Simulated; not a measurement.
Program: an electronic-structure code.

input.yaml

```yaml
accuracy: low
crystal:
  lattice:
    - [-6.684902, -6.389379, 0.0]
    - [3.912698, -6.389379, 0.0]
    - [1.406427, 0.323604, 6.442333]
  atoms:
    - { symbol: Na, position: [0.71060127, 0.46871755, 0.70762562] }
    - { symbol: Na, position: [0.27739609, 0.49553447, 0.25141189] }
    - { symbol: Ti, position: [0.084783, 0.34672253, 0.91292706] }
    - { symbol: Ti, position: [0.91082263, 0.68464376, 0.10205083] }
    - { symbol: Si, position: [0.96260485, 0.70944959, 0.5996144] }
    - { symbol: Si, position: [0.03791166, 0.28370014, 0.39182725] }
    - { symbol: Si, position: [0.30999002, 0.56490098, 0.77228545] }
    - { symbol: Si, position: [0.68284119, 0.42274751, 0.19367646] }
    - { symbol: O, position: [0.88558657, 0.71014346, 0.37370939] }
    - { symbol: O, position: [0.0985156, 0.31039303, 0.61392825] }
    - { symbol: O, position: [0.93979183, 0.58882087, 0.78500802] }
    - { symbol: O, position: [0.06987353, 0.41176069, 0.18933108] }
    - { symbol: O, position: [0.14506113, 0.69500508, 0.65787137] }
    - { symbol: O, position: [0.849638, 0.29917135, 0.33369604] }
    - { symbol: O, position: [0.44259179, 0.43934301, 0.65771529] }
    - { symbol: O, position: [0.59667304, 0.55720411, 0.35201309] }
    - { symbol: O, position: [0.26812481, 0.39859448, 0.9290074] }
    - { symbol: O, position: [0.71759332, 0.57694669, 0.04666743] }
    - { symbol: O, position: [0.93310526, 0.2121327, 0.8373434] }
    - { symbol: O, position: [0.08008655, 0.8020289, 0.16739306] }
    - { symbol: Na, position: [0.16572862, 0.99796843, 0.75037749] }
    - { symbol: Na, position: [0.7835168, 0.02854762, 0.32580056] }
    - { symbol: Ti, position: [0.585527, 0.83746451, 0.93520585] }
    - { symbol: Ti, position: [0.42464161, 0.1305986, 0.05885746] }
    - { symbol: Si, position: [0.4814319, 0.23582975, 0.57043176] }
    - { symbol: Si, position: [0.53818351, 0.76177308, 0.41218452] }
    - { symbol: Si, position: [0.80871125, 0.07296543, 0.7914483] }
    - { symbol: Si, position: [0.19020876, 0.93864333, 0.23809574] }
    - { symbol: O, position: [0.39693246, 0.21259109, 0.36125175] }
    - { symbol: O, position: [0.61029217, 0.77890387, 0.6329448] }
    - { symbol: O, position: [0.45707181, 0.11169323, 0.77845381] }
    - { symbol: O, position: [0.56008661, 0.92107662, 0.24715309] }
    - { symbol: O, position: [0.67508345, 0.19726695, 0.60677154] }
    - { symbol: O, position: [0.338051, 0.78232651, 0.36004901] }
    - { symbol: O, position: [0.90360637, 0.92965309, 0.65725932] }
    - { symbol: O, position: [0.11343555, 0.06868423, 0.38318654] }
    - { symbol: O, position: [0.7864398, 0.94671191, 0.97560199] }
    - { symbol: O, position: [0.23193497, 0.06525266, 0.06166579] }
    - { symbol: O, position: [0.37680033, 0.72030368, 0.8599764] }
    - { symbol: O, position: [0.57566731, 0.29650176, 0.10777719] }
basis:
  ecutwfc: 420.0
kpoints:
  mp_grid: { grid: [1, 2, 2] }
hamiltonian:
  xc: lda
scf:
  occupations: { method: fermi_dirac, width: 0.05 }
  lower_state_search: "off"
  max_iter: 2
md:
  timestep: 1.5
  n_steps: 25
  ensemble: nvt_langevin
  temperature: 1920.0
  initial_velocities: maxwell_boltzmann
  seed: 385968
  friction: 0.05
```

Run as:

```bash
$ dft run input.yaml --threads 2 --pin off --max-ram 5120MiB --backend cpu --events-out ev --progress --plain --runs-dir out
```

Problem. Does this input run?

Solution. No converged result was reached.

```
[...]
Error: did not converge after 2 iterations: dr2 = 2.74e0 (threshold 4.00e-8), under the density mixer `msr1`, which `scf.mixing.algorithm: auto` chose by the deck's other keys (type `scf.mixing.algorithm: msr1` to keep it); raise `scf.max_iter`, which need not help a stalled SCF, or adjust the mixing (`scf.mixing`) or, under a smearing, its width (`scf.occupations.width`, in either direction: another width is another result); the deck sets no `scf.convergence.dr2_threshold`, so that threshold …
```

The run behind this (40 atoms in its input, 2 SCF iterations) lasted 5.6 s of wall time on 2 threads of Arm Neoverse V2, with a peak memory of 1.1 GiB. The host was shared with other jobs. The program was a development build.
